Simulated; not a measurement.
# C4H16BNSi2: single points with varied inputs, part 2 of 2

Gaussian basis; the settings change from run to run. The steps go on from the part before.

**8. r2SCAN/ANO-RCC-VTZP**

Set apart from the defaults: multiplicity 3, finite nuclei, rVV10 dispersion.

The input, in.yaml:

```yaml
crystal:
  periodic: [false, false, false]
  atoms:
    - {symbol: B, position_ang: [0.161699, -1.010536, -1.973579]}
    - {symbol: N, position_ang: [-0.177566, -0.612976, -0.669872]}
    - {symbol: Si, position_ang: [-0.593627, -1.913068, 0.436673]}
    - {symbol: C, position_ang: [0.925943, -2.809026, 1.033753]}
    - {symbol: Si, position_ang: [-0.157319, 1.066768, -0.116427]}
    - {symbol: C, position_ang: [0.606456, 2.170355, -1.410132]}
    - {symbol: C, position_ang: [-1.912808, 1.605533, 0.228387]}
    - {symbol: C, position_ang: [0.857995, 1.143364, 1.453920]}
    - {symbol: H, position_ang: [0.489755, -0.212490, -2.805302]}
    - {symbol: H, position_ang: [0.126047, -2.179771, -2.260959]}
    - {symbol: H, position_ang: [-1.305820, -1.310008, 1.598854]}
    - {symbol: H, position_ang: [-1.522963, -2.854441, -0.238038]}
    - {symbol: H, position_ang: [1.464611, -3.250011, 0.191586]}
    - {symbol: H, position_ang: [0.656554, -3.611872, 1.724989]}
    - {symbol: H, position_ang: [1.601958, -2.124357, 1.551427]}
    - {symbol: H, position_ang: [0.023900, 2.182894, -2.333304]}
    - {symbol: H, position_ang: [0.650063, 3.193518, -1.024993]}
    - {symbol: H, position_ang: [1.623595, 1.859865, -1.659060]}
    - {symbol: H, position_ang: [-2.517908, 1.556888, -0.680671]}
    - {symbol: H, position_ang: [-2.385408, 0.971308, 0.982190]}
    - {symbol: H, position_ang: [-1.937601, 2.635758, 0.594444]}
    - {symbol: H, position_ang: [1.886544, 0.821000, 1.271179]}
    - {symbol: H, position_ang: [0.892062, 2.167572, 1.835791]}
    - {symbol: H, position_ang: [0.438738, 0.513235, 2.242546]}
basis:
  gaussian: {orbitals: ANO-RCC-VTZP, nuclear_model: gaussian}
magnetization: {spin_polarized: true, initial_magnetization: 2}
hamiltonian: {xc: {name: r2SCAN}, dispersion: rvv10}
output: {forces: true}
```

Command:

```bash
$ dft run in.yaml --threads 5 --pin off --events-out ev --progress --plain --max-ram 66560MiB --backend cuda --devices 0, --max-vram 37GiB
```

The log of the run, cut to the lines that bear on the results:

```text
Functional definition: r2SCAN+rVV10
  name "r2SCAN+rVV10"
  cite "Furness, Kaplan, Ning, Perdew & Sun, J. Phys. Chem. Lett. 11, 8208 (2020) doi:10.1021/acs.jpclett.0c02405"
  cite "Furness, Kaplan, Ning, Perdew & Sun, J. Phys. Chem. Lett. 11, 9248 (2020) doi:10.1021/acs.jpclett.0c03077"
  cite "Vydrov & Van Voorhis, J. Chem. Phys. 133, 244103 (2010) doi:10.1063/1.3521275"
  cite "Sabatini, Gorni & de Gironcoli, Phys. Rev. B 87, 041108(R) (2013) doi:10.1103/PhysRevB.87.041108"
  cite "Ning et al., Phys. Rev. B 106, 075422 (2022) doi:10.1103/PhysRevB.106.075422"
  parent "r2scan"
[...]
2979 factors; their error is unknown
[...]
mean field -22359.45226960 eV, -821.6947151269 hartree, gradient 2.6e-5 eV, S^2 2.008738; 6 other end points of the search recorded, 0 dependent functions left out
[...]
Atom 14 at     1.601958    -2.124357     1.551427 Å, force    -0.046232    -0.006779    -0.028309 eV/Å
Atom 15 at     0.023900     2.182894    -2.333304 Å, force     0.003696    -0.021212     0.012249 eV/Å
Atom 16 at     0.650063     3.193518    -1.024993 Å, force     0.005706    -0.006447    -0.004062 eV/Å
Atom 17 at     1.623595     1.859865    -1.659060 Å, force    -0.041151    -0.018722     0.016523 eV/Å
Atom 18 at    -2.517908     1.556888    -0.680671 Å, force     0.050227    -0.021844     0.017034 eV/Å
Atom 19 at    -2.385408     0.971308     0.982190 Å, force     0.032879     0.013867    -0.032170 eV/Å
Atom 20 at    -1.937601     2.635758     0.594444 Å, force     0.205022     0.007140    -0.031569 eV/Å
Atom 21 at     1.886544     0.821000     1.271179 Å, force    -0.045641     0.011003    -0.042688 eV/Å
Atom 22 at     0.892062     2.167572     1.835791 Å, force     0.006806     0.006173    -0.004814 eV/Å
Atom 23 at     0.438738     0.513235     2.242546 Å, force     0.004744     0.014433    -0.019950 eV/Å
Dipole moment:    -0.042910     0.317639     0.796344 e Å
```

Wall time 37 s (1 × H100 (card shared with other runs) with 5 threads of AMD EPYC 7R13, shared host); peak host memory 1.8 GiB.

Largest force 4.213 eV/Å, dipole 4.12 D, ⟨S²⟩ 2.009.

**9. B97/STO-3G**

Options: multiplicity 3, coordinates scaled by 1.05.

The input, in.yaml:

```yaml
crystal:
  periodic: [false, false, false]
  atoms:
    - {symbol: B, position_ang: [0.169784, -1.061063, -2.072258]}
    - {symbol: N, position_ang: [-0.186445, -0.643624, -0.703366]}
    - {symbol: Si, position_ang: [-0.623308, -2.008721, 0.458507]}
    - {symbol: C, position_ang: [0.972240, -2.949478, 1.085440]}
    - {symbol: Si, position_ang: [-0.165185, 1.120107, -0.122249]}
    - {symbol: C, position_ang: [0.636779, 2.278872, -1.480639]}
    - {symbol: C, position_ang: [-2.008448, 1.685810, 0.239806]}
    - {symbol: C, position_ang: [0.900895, 1.200532, 1.526616]}
    - {symbol: H, position_ang: [0.514243, -0.223115, -2.945567]}
    - {symbol: H, position_ang: [0.132349, -2.288760, -2.374007]}
    - {symbol: H, position_ang: [-1.371111, -1.375508, 1.678797]}
    - {symbol: H, position_ang: [-1.599112, -2.997163, -0.249940]}
    - {symbol: H, position_ang: [1.537841, -3.412512, 0.201165]}
    - {symbol: H, position_ang: [0.689382, -3.792466, 1.811238]}
    - {symbol: H, position_ang: [1.682056, -2.230575, 1.628998]}
    - {symbol: H, position_ang: [0.025095, 2.292038, -2.449969]}
    - {symbol: H, position_ang: [0.682566, 3.353194, -1.076243]}
    - {symbol: H, position_ang: [1.704775, 1.952859, -1.742013]}
    - {symbol: H, position_ang: [-2.643803, 1.634732, -0.714704]}
    - {symbol: H, position_ang: [-2.504678, 1.019874, 1.031300]}
    - {symbol: H, position_ang: [-2.034481, 2.767546, 0.624166]}
    - {symbol: H, position_ang: [1.980872, 0.862050, 1.334738]}
    - {symbol: H, position_ang: [0.936665, 2.275951, 1.927580]}
    - {symbol: H, position_ang: [0.460675, 0.538896, 2.354674]}
basis:
  gaussian: {orbitals: STO-3G}
magnetization: {spin_polarized: true, initial_magnetization: 2}
hamiltonian: {xc: {name: B97}}
```

Command:

```bash
$ dft run in.yaml --threads 5 --pin off --events-out ev --progress --plain --max-ram 66560MiB --backend cpu
```

The log of the run, cut to the lines that bear on the results:

```text
Functional definition: B97
  name "B97"
  cite "Becke, J. Chem. Phys. 107, 8554 (1997) doi:10.1063/1.475007"
[...]
      + integral(e_c_pw_opposite_spin*poly(b97_u_opposite, cos0, cos1, cos2))
844 factors; integrals over basis functions are off by at most 5.1e-5 eV
[...]
mean field -22062.67555916 eV, -810.7883721806 hartree, gradient 7.3e-6 eV, S^2 2.008187; 7 other end points of the search recorded, 0 dependent functions left out
reference -22062.67558402 eV, -810.7883730940 hartree; 41, 39 occupied and 23, 25 virtual orbitals, 844 factors
Total energy: -22062.67558402 eV, -810.7883730940 hartree
```

It took 12 s on 5 threads of AMD EPYC 7R13, shared host; peak memory 0.52 GiB.

⟨S²⟩ 2.008.

**10. r2SCAN0/def2-mTZVP**

This run has D4 dispersion.

The input, in.yaml:

```yaml
crystal:
  periodic: [false, false, false]
  atoms:
    - {symbol: B, position_ang: [0.161699, -1.010536, -1.973579]}
    - {symbol: N, position_ang: [-0.177566, -0.612976, -0.669872]}
    - {symbol: Si, position_ang: [-0.593627, -1.913068, 0.436673]}
    - {symbol: C, position_ang: [0.925943, -2.809026, 1.033753]}
    - {symbol: Si, position_ang: [-0.157319, 1.066768, -0.116427]}
    - {symbol: C, position_ang: [0.606456, 2.170355, -1.410132]}
    - {symbol: C, position_ang: [-1.912808, 1.605533, 0.228387]}
    - {symbol: C, position_ang: [0.857995, 1.143364, 1.453920]}
    - {symbol: H, position_ang: [0.489755, -0.212490, -2.805302]}
    - {symbol: H, position_ang: [0.126047, -2.179771, -2.260959]}
    - {symbol: H, position_ang: [-1.305820, -1.310008, 1.598854]}
    - {symbol: H, position_ang: [-1.522963, -2.854441, -0.238038]}
    - {symbol: H, position_ang: [1.464611, -3.250011, 0.191586]}
    - {symbol: H, position_ang: [0.656554, -3.611872, 1.724989]}
    - {symbol: H, position_ang: [1.601958, -2.124357, 1.551427]}
    - {symbol: H, position_ang: [0.023900, 2.182894, -2.333304]}
    - {symbol: H, position_ang: [0.650063, 3.193518, -1.024993]}
    - {symbol: H, position_ang: [1.623595, 1.859865, -1.659060]}
    - {symbol: H, position_ang: [-2.517908, 1.556888, -0.680671]}
    - {symbol: H, position_ang: [-2.385408, 0.971308, 0.982190]}
    - {symbol: H, position_ang: [-1.937601, 2.635758, 0.594444]}
    - {symbol: H, position_ang: [1.886544, 0.821000, 1.271179]}
    - {symbol: H, position_ang: [0.892062, 2.167572, 1.835791]}
    - {symbol: H, position_ang: [0.438738, 0.513235, 2.242546]}
basis:
  gaussian: {orbitals: def2-mTZVP}
hamiltonian: {xc: {name: r2SCAN0}, dispersion: d4}
output: {forces: true}
```

Same command.

The log of the run, cut to the lines that bear on the results:

```text
Functional definition: r2SCAN0
  name "r2SCAN0"
  cite "Bursch, Neugebauer, Ehlert & Grimme, J. Chem. Phys. 156, 134105 (2022) doi:10.1063/5.0086040"
  cite "Furness, Kaplan, Ning, Perdew & Sun, J. Phys. Chem. Lett. 11, 8208 (2020) doi:10.1021/acs.jpclett.0c02405"
  cite "Furness, Kaplan, Ning, Perdew & Sun, J. Phys. Chem. Lett. 11, 9248 (2020) doi:10.1021/acs.jpclett.0c03077"
  parent r2scan
[...]
1974 factors; integrals over basis functions are off by at most 1.1e-3 eV
[...]
mean field -22329.77134734 eV, -820.6039613522 hartree, gradient 7.1e-5 eV, S^2 0.000000; 0 other end points of the search recorded, 0 dependent functions left out
[...]
reference -22329.77136227 eV, -820.6039619009 hartree; 40, 40 occupied and 166, 166 virtual orbitals, 1974 factors
Total energy: -22329.99343880 eV, -820.6121230627 hartree
[...]
Atom 14 at     1.601958    -2.124357     1.551427 Å, force    -0.060541    -0.119532    -0.062329 eV/Å
Atom 15 at     0.023900     2.182894    -2.333304 Å, force     0.102479     0.031485     0.105199 eV/Å
Atom 16 at     0.650063     3.193518    -1.024993 Å, force     0.015751    -0.112795    -0.089677 eV/Å
Atom 17 at     1.623595     1.859865    -1.659060 Å, force    -0.126219     0.072842     0.004841 eV/Å
Atom 18 at    -2.517908     1.556888    -0.680671 Å, force     0.043885     0.016498     0.133249 eV/Å
Atom 19 at    -2.385408     0.971308     0.982190 Å, force     0.023062     0.110462    -0.097266 eV/Å
Atom 20 at    -1.937601     2.635758     0.594444 Å, force    -0.044263    -0.128416    -0.041152 eV/Å
Atom 21 at     1.886544     0.821000     1.271179 Å, force    -0.118359     0.044262     0.059063 eV/Å
Atom 22 at     0.892062     2.167572     1.835791 Å, force     0.021980    -0.141168    -0.009966 eV/Å
Atom 23 at     0.438738     0.513235     2.242546 Å, force     0.087446     0.097096    -0.067132 eV/Å
Dipole moment:     0.075186     0.150950     0.246696 e Å
```

Run time: 8.5 s. Hardware: 5 threads of AMD EPYC 7R13, shared host; peak memory 0.78 GiB.

Largest force 0.154 eV/Å, dipole 1.44 D.

**11. All runs side by side**

| level | charge | multiplicity | geometry | functions | energy (eV) | time |
| --- | --- | --- | --- | --- | --- | --- |
| wB97M-V/aug-cc-pVTZ | 0 | 1 | shaken | 744 | -22329.523 | 22 s |
| PBE0-DH/pcseg-2 | 0 | 1 | relaxed | 472 | -22321.764 | 10 s |
| BHLYP/def2-SVPD | 0 | 3 | relaxed, point charge | 296 | -22315.863 | 13 s |
| revPBE0/pcseg-2 | 0 | 1 | shaken | 472 | -22330.984 | 23 s |
| B3LYP5/cc-pVTZ | 0 | 1 | relaxed | 472 | -22330.755 | 19 s |
| PBE-QIDH/6-31G | 0 | 1 | scaled | 112 | -22300.574 | 3.7 s |
| r2SCAN/ANO-RCC-VTZP | 0 | 3 | relaxed | 472 | -22359.452 | 37 s |
| B97/STO-3G | 0 | 3 | scaled | 64 | -22062.676 | 12 s |
| r2SCAN0/def2-mTZVP | 0 | 1 | relaxed | 206 | -22329.993 | 8.5 s |

**12. Results**

This closing draws on all 2 parts.

| quantity | value |
| --- | --- |
| runs | 9 |
| quickest | PBE-QIDH/6-31G, 3.7 s |
| slowest | r2SCAN/ANO-RCC-VTZP, 37 s |
| spread of total energies, same state and geometry | 9.0 eV |

What this shows: r2SCAN/ANO-RCC-VTZP took 10 times as long as PBE-QIDH/6-31G. The jobs differ in tasks and options as well as level. At the PBE0-D4/def2-TZVP geometry and in the same state, the sound runs without point charges leave forces up to 0.15 eV/Å (r2SCAN0/def2-mTZVP), against 10.3 eV/Å where the atoms were moved.
